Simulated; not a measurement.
# WH+ (septet): from Hartree-Fock to the top rungs at distance W1–H2 = 5.679 Å, def2-TZVP

Aim: climb from Hartree-Fock through coupled cluster and multireference methods for WH+ (septet) at one geometry and basis, and see what each rung misses.

Method: def2-TZVP, core rule «outside noble gas», up to 4 orbitals frozen; program: unnamed code, Gaussian basis.

The runs, in order: UHF; CCSD(T) on ROHF; CCSD(T) on UHF; CISD; CCSDT(Q) on ROHF; CCSDT(Q) on UHF; CASSCF and MRCISD+Q, 6 electrons in 7 orbitals; CASSCF and NEVPT2, 6 electrons in 7 orbitals; Full CI; Full CI in the symmetry of the determinant.

31 further runs of the same task are left out: 29 that didn't finish, 2 set aside as unsound or not needed.

### 1 The geometry

The geometry derives from a PBE0/def2-TZVP stationary point (not a proven minimum). One bond is set to the value named and the two fragments are kept rigid. No spin-orbit coupling is included. Elements past krypton take def2 core potentials.

2 atoms, charge 1, spin multiplicity 7.

Atoms are counted from 1 here; the program's logs count them from 0.

No contacts short enough for the rule that draws bonds.

As a file:

```xyz
2
HW
W     0.0000    0.0000    0.0000
H     0.0000    0.0000    5.6790
```

In the tables R marks a restricted open-shell determinant and U an unrestricted one; 'valence' is the active space of 6 electrons in 7 orbitals; energies count from the table's Hartree-Fock row.

### 2 UHF

in.yaml reads:

```yaml
crystal:
  periodic: [false, false, false]
  atoms:
    - {symbol: W, position_ang: [0.000000, 0.000000, 0.000000]}
    - {symbol: H, position_ang: [0.000000, 0.000000, 5.679000]}
basis:
  gaussian: {orbitals: def2-TZVP}
total_charge: 1
magnetization: {spin_polarized: true, initial_magnetization: 6}
hamiltonian: {xc: hf}
output: {orbitals: {seedname: orbitals}}
```

The run is started by

```console
$ dft run in.yaml --threads 1 --pin off --events-out ev --progress --plain --max-ram 2393MiB
```

The program printed:

```text
Functional definition: HF
  name "HF"
  cite "Fock, Z. Phys. 61, 126 (1930) doi:10.1007/BF01340294"
  parent pbe
  exchange = exact_x
  correlation = 0
420 factors; integrals over basis functions are off by at most 2.0e-4 eV
mean field evaluation 1: about -1803.7760 eV, gradient 2.1e1 eV
mean field evaluation 2: about -1803.7881 eV, gradient 2.1e1 eV
mean field evaluation 4: about -1811.9464 eV, gradient 7.2e0 eV
mean field evaluation 8: about -1812.3196 eV, gradient 6.3e-4 eV
mean field evaluation 16: about -1812.3197 eV, gradient 1.4e-1 eV
mean field evaluation 32: about -1812.3205 eV, gradient 4.5e-5 eV
mean field evaluation 64: about -1812.3204 eV, gradient 4.5e-3 eV
mean field evaluation 96: about -1812.3188 eV, gradient 9.0e-2 eV
mean field evaluation 128: about -1812.3193 eV, gradient 1.6e-1 eV
mean field evaluation 160: about -1812.3206 eV, gradient 7.2e-3 eV
mean field evaluation 192: about -1812.3198 eV, gradient 9.3e-3 eV
mean field evaluation 224: about -1808.2802 eV, gradient 1.0e1 eV
mean field evaluation 256: about -1812.3199 eV, gradient 2.0e-2 eV
mean field evaluation 288: about -1812.3196 eV, gradient 2.8e-2 eV
mean field -1812.32057144 eV, -66.6015525655 hartree, gradient 2.8e-6 eV, S^2 12.004743; 7 other end points of the search recorded, 0 dependent functions left out
reference -1812.32057144 eV, -66.6015525655 hartree; 10, 4 occupied and 36, 42 virtual orbitals, 420 factors
Total energy: -1812.32057144 eV, -66.6015525655 hartree
```

It took 2.7 s on 1 thread of Arm Neoverse N1, shared host.

From the report: ⟨S²⟩ of the determinant 12.005 (pure septet: 12.00).

### 3 CCSD(T) on ROHF

in.yaml reads:

```yaml
crystal:
  periodic: [false, false, false]
  atoms:
    - {symbol: W, position_ang: [0.000000, 0.000000, 0.000000]}
    - {symbol: H, position_ang: [0.000000, 0.000000, 5.679000]}
basis:
  gaussian: {orbitals: def2-TZVP}
total_charge: 1
magnetization: {spin_polarized: false, initial_magnetization: 6}
correlation: {method: ccsd_t, electrons: outside_noble_gas}
```

Launched as before.

The program printed, shortened:

```text
Functional definition: HF
  name "HF"
  cite "Fock, Z. Phys. 61, 126 (1930) doi:10.1007/BF01340294"
  parent pbe
[...]
420 factors; integrals over basis functions are off by at most 2.0e-4 eV
[...]
mean field -1812.18857314 eV, -66.5967017173 hartree, gradient 2.1e-10 eV, S^2 12.000000; 21 other end points of the search recorded, 0 dependent functions left out
[...]
determinant -1812.18857314 eV, -66.5967017173 hartree, with singles and doubles -1813.41441466 eV, -66.6417505622 hartree
determinant -1812.18854447 eV, -66.5967006638 hartree, with singles and doubles -1813.41441234 eV, -66.6417504771 hartree
determinant -1812.18848192 eV, -66.5966983651 hartree, with singles and doubles -1813.41433823 eV, -66.6417477534 hartree
determinant -1812.18601426 eV, -66.5966076801 hartree, with singles and doubles -1813.41301169 eV, -66.6416990039 hartree
[...]
determinant -1812.18848192 eV, -66.5966983651 hartree, with singles and doubles -1813.41418060 eV, -66.6417419607 hartree
determinant -1812.18601426 eV, -66.5966076801 hartree, with singles and doubles -1813.41263320 eV, -66.6416850948 hartree
determinant -1812.18590457 eV, -66.5966036491 hartree, with singles and doubles -1813.41251698 eV, -66.6416808240 hartree
determinant -1811.75850279 eV, -66.5808969235 hartree, with singles and doubles -1813.06408345 eV, -66.6288761279 hartree
4 core orbitals not correlated: weight in the atoms' cores, before any rotation towards them, 1.000 or more for the frozen orbitals, at most 0.000 for the correlated occupied ones
reference -1812.18857314 eV, -66.5967017173 hartree; 6, 0 occupied and 36, 42 virtual orbitals, 420 factors
second order -1.02718936 eV of doubles, -0.00000207 eV of singles
cycle   1  -1.22569544 eV  change   -8.8e-8 eV  update   7.1e-6
perturbative correction -0.00802892 eV, -0.0002950574 hartree
Total energy: -1813.42229749 eV, -66.6420402512 hartree
```

It took 14 s on 1 thread of Arm Neoverse N1, shared host.

From the report: correlation -1.2337 eV; T1 0.004; largest double amplitude 0.03.

### 4 CCSD(T) on UHF

in.yaml, as its differences from that of step 3:

```diff
@@ -8,3 +8,3 @@
 total_charge: 1
-magnetization: {spin_polarized: false, initial_magnetization: 6}
+magnetization: {spin_polarized: true, initial_magnetization: 6}
 correlation: {method: ccsd_t, electrons: outside_noble_gas}
```

The command is unchanged.

The program printed, shortened:

```text
Functional definition: HF
  name "HF"
  cite "Fock, Z. Phys. 61, 126 (1930) doi:10.1007/BF01340294"
  parent pbe
[...]
420 factors; integrals over basis functions are off by at most 2.0e-4 eV
[...]
mean field -1812.32057144 eV, -66.6015525655 hartree, gradient 2.8e-6 eV, S^2 12.004743; 22 other end points of the search recorded, 0 dependent functions left out
determinant -1812.32057144 eV, -66.6015525655 hartree, with singles and doubles -1813.53879057 eV, -66.6463212925 hartree
determinant -1812.32045710 eV, -66.6015483635 hartree, with singles and doubles -1813.53865834 eV, -66.6463164335 hartree
determinant -1812.31967737 eV, -66.6015197089 hartree, with singles and doubles -1813.53649152 eV, -66.6462368041 hartree
determinant -1812.31964903 eV, -66.6015186676 hartree, with singles and doubles -1813.53649512 eV, -66.6462369365 hartree
[...]
determinant -1812.31967737 eV, -66.6015197089 hartree, with singles and doubles -1813.53633809 eV, -66.6462311657 hartree
determinant -1812.31964903 eV, -66.6015186676 hartree, with singles and doubles -1813.53630974 eV, -66.6462301239 hartree
determinant -1812.31958612 eV, -66.6015163557 hartree, with singles and doubles -1813.53624991 eV, -66.6462279253 hartree
determinant -1811.87025165 eV, -66.5850036183 hartree, with singles and doubles -1813.16702110 eV, -66.6326590166 hartree
4 core orbitals not correlated: weight in the atoms' cores, before any rotation towards them, 1.000 or more for the frozen orbitals, at most 0.000 for the correlated occupied ones
reference -1812.32057144 eV, -66.6015525655 hartree; 6, 0 occupied and 36, 42 virtual orbitals, 420 factors
second order -1.02036172 eV of doubles, -0.00000000 eV of singles
cycle   1  -1.21804084 eV  change    1.3e-9 eV  update   2.8e-6
perturbative correction -0.00786051 eV, -0.0002888685 hartree
Total energy: -1813.54647279 eV, -66.6466036092 hartree
```

It took 13 s on 1 thread of Arm Neoverse N1, shared host.

From the report: ⟨S²⟩ of the determinant 12.005 (pure septet: 12.00); correlation -1.2259 eV; T1 0.010; largest double amplitude 0.04.

### 5 CISD

in.yaml reads:

```yaml
crystal:
  periodic: [false, false, false]
  atoms:
    - {symbol: W, position_ang: [0.000000, 0.000000, 0.000000]}
    - {symbol: H, position_ang: [0.000000, 0.000000, 5.679000]}
basis:
  gaussian: {orbitals: def2-TZVP}
total_charge: 1
magnetization: {spin_polarized: false, initial_magnetization: 6}
correlation: {active_space: {ras: {orbitals: [0, 6, 36], electrons: 6, max_holes: 2, max_particles: 2}, fixed_orbitals: true}}
```

The command is unchanged.

The program printed, shortened:

```text
Functional definition: HF
  name "HF"
  cite "Fock, Z. Phys. 61, 126 (1930) doi:10.1007/BF01340294"
  parent pbe
[...]
420 factors; integrals over basis functions are off by at most 2.0e-4 eV
[...]
mean field -1812.18857314 eV, -66.5967017173 hartree, gradient 2.1e-10 eV, S^2 12.000000; 17 other end points of the search recorded, 0 dependent functions left out
reference -1812.18857314 eV, -66.5967017173 hartree; 10, 4 occupied and 36, 42 virtual orbitals, 420 factors
state -1813.40070127 eV, -66.6412466044 hartree
Total energy: -1813.40070127 eV, -66.6412466044 hartree
```

It took 6 s on 1 thread of Arm Neoverse N1, shared host.

From the report: 2,396 determinants.

### 6 CCSDT(Q) on ROHF

in.yaml, as its differences from that of step 5:

```diff
@@ -9,2 +9,2 @@
 magnetization: {spin_polarized: false, initial_magnetization: 6}
-correlation: {active_space: {ras: {orbitals: [0, 6, 36], electrons: 6, max_holes: 2, max_particles: 2}, fixed_orbitals: true}}
+correlation: {method: ccsdt_q, electrons: outside_noble_gas}
```

Launched as before.

The program printed, shortened:

```text
Functional definition: HF
  name "HF"
  cite "Fock, Z. Phys. 61, 126 (1930) doi:10.1007/BF01340294"
  parent pbe
[...]
630 factors; integrals over basis functions are off by at most 1.8e-7 eV
[...]
mean field -1812.18857542 eV, -66.5967018012 hartree, gradient 2.2e-10 eV, S^2 12.000000; 21 other end points of the search recorded, 0 dependent functions left out
[...]
determinant -1812.18857542 eV, -66.5967018012 hartree, with singles and doubles -1813.41441919 eV, -66.6417507287 hartree
determinant -1812.18854689 eV, -66.5967007529 hartree, with singles and doubles -1813.41441350 eV, -66.6417505196 hartree
determinant -1812.18848441 eV, -66.5966984565 hartree, with singles and doubles -1813.41434124 eV, -66.6417478641 hartree
determinant -1812.18601641 eV, -66.5966077594 hartree, with singles and doubles -1813.41301438 eV, -66.6416991030 hartree
[...]
determinant -1812.18848441 eV, -66.5966984565 hartree, with singles and doubles -1813.41418368 eV, -66.6417420740 hartree
determinant -1812.18601641 eV, -66.5966077594 hartree, with singles and doubles -1813.41263572 eV, -66.6416851873 hartree
determinant -1812.18590701 eV, -66.5966037389 hartree, with singles and doubles -1813.41251994 eV, -66.6416809328 hartree
determinant -1811.75850352 eV, -66.5808969504 hartree, with singles and doubles -1813.06408343 eV, -66.6288761271 hartree
4 core orbitals not correlated: weight in the atoms' cores, before any rotation towards them, 1.000 or more for the frozen orbitals, at most 0.000 for the correlated occupied ones
reference -1812.18857542 eV, -66.5967018012 hartree; 6, 0 occupied and 36, 42 virtual orbitals, 630 factors
second order -1.02719022 eV of doubles, -0.00000207 eV of singles
cycle   1  -1.18741030 eV  change   -1.6e-1 eV  update   2.5e-2
[...]
cycle  18  -1.23589909 eV  change    2.4e-7 eV  update   4.6e-7
perturbative correction -0.00034108 eV, -0.0000125343 hartree
Total energy: -1813.42481558 eV, -66.6421327892 hartree
```

Wall time 27 s (1 thread of Arm Neoverse N1, shared host).

From the report: correlation -1.2362 eV; T1 0.004; largest double amplitude 0.03.

### 7 CCSDT(Q) on UHF

in.yaml, as its differences from that of step 6:

```diff
@@ -8,3 +8,3 @@
 total_charge: 1
-magnetization: {spin_polarized: false, initial_magnetization: 6}
+magnetization: {spin_polarized: true, initial_magnetization: 6}
 correlation: {method: ccsdt_q, electrons: outside_noble_gas}
```

Launched as before.

The program printed, shortened:

```text
Functional definition: HF
  name "HF"
  cite "Fock, Z. Phys. 61, 126 (1930) doi:10.1007/BF01340294"
  parent pbe
[...]
630 factors; integrals over basis functions are off by at most 1.8e-7 eV
[...]
mean field -1812.32057360 eV, -66.6015526447 hartree, gradient 7.1e-9 eV, S^2 12.004743; 21 other end points of the search recorded, 0 dependent functions left out
determinant -1812.32057360 eV, -66.6015526447 hartree, with singles and doubles -1813.53879339 eV, -66.6463213964 hartree
determinant -1812.32045956 eV, -66.6015484537 hartree, with singles and doubles -1813.53866157 eV, -66.6463165519 hartree
determinant -1812.31967966 eV, -66.6015197932 hartree, with singles and doubles -1813.53649430 eV, -66.6462369064 hartree
determinant -1812.31965146 eV, -66.6015187568 hartree, with singles and doubles -1813.53649801 eV, -66.6462370429 hartree
[...]
determinant -1812.31967966 eV, -66.6015197932 hartree, with singles and doubles -1813.53634083 eV, -66.6462312666 hartree
determinant -1812.31965146 eV, -66.6015187568 hartree, with singles and doubles -1813.53631263 eV, -66.6462302300 hartree
determinant -1812.31958861 eV, -66.6015164472 hartree, with singles and doubles -1813.53625293 eV, -66.6462280360 hartree
determinant -1811.87025244 eV, -66.5850036474 hartree, with singles and doubles -1813.16702114 eV, -66.6326590181 hartree
4 core orbitals not correlated: weight in the atoms' cores, before any rotation towards them, 1.000 or more for the frozen orbitals, at most 0.000 for the correlated occupied ones
reference -1812.32057360 eV, -66.6015526447 hartree; 6, 0 occupied and 36, 42 virtual orbitals, 630 factors
second order -1.02036247 eV of doubles, -0.00000000 eV of singles
cycle   1  -1.17968993 eV  change   -1.6e-1 eV  update   2.5e-2
[...]
cycle  14  -1.22804208 eV  change    8.0e-8 eV  update   3.0e-7
perturbative correction -0.00034313 eV, -0.0000126096 hartree
Total energy: -1813.54895880 eV, -66.6466949684 hartree
```

Run time: 23 s. Hardware: 1 thread of Arm Neoverse N1, shared host.

From the report: ⟨S²⟩ of the determinant 12.005 (pure septet: 12.00); correlation -1.2284 eV; T1 0.010; largest double amplitude 0.04.

(Part 1 of 2 ends here.)
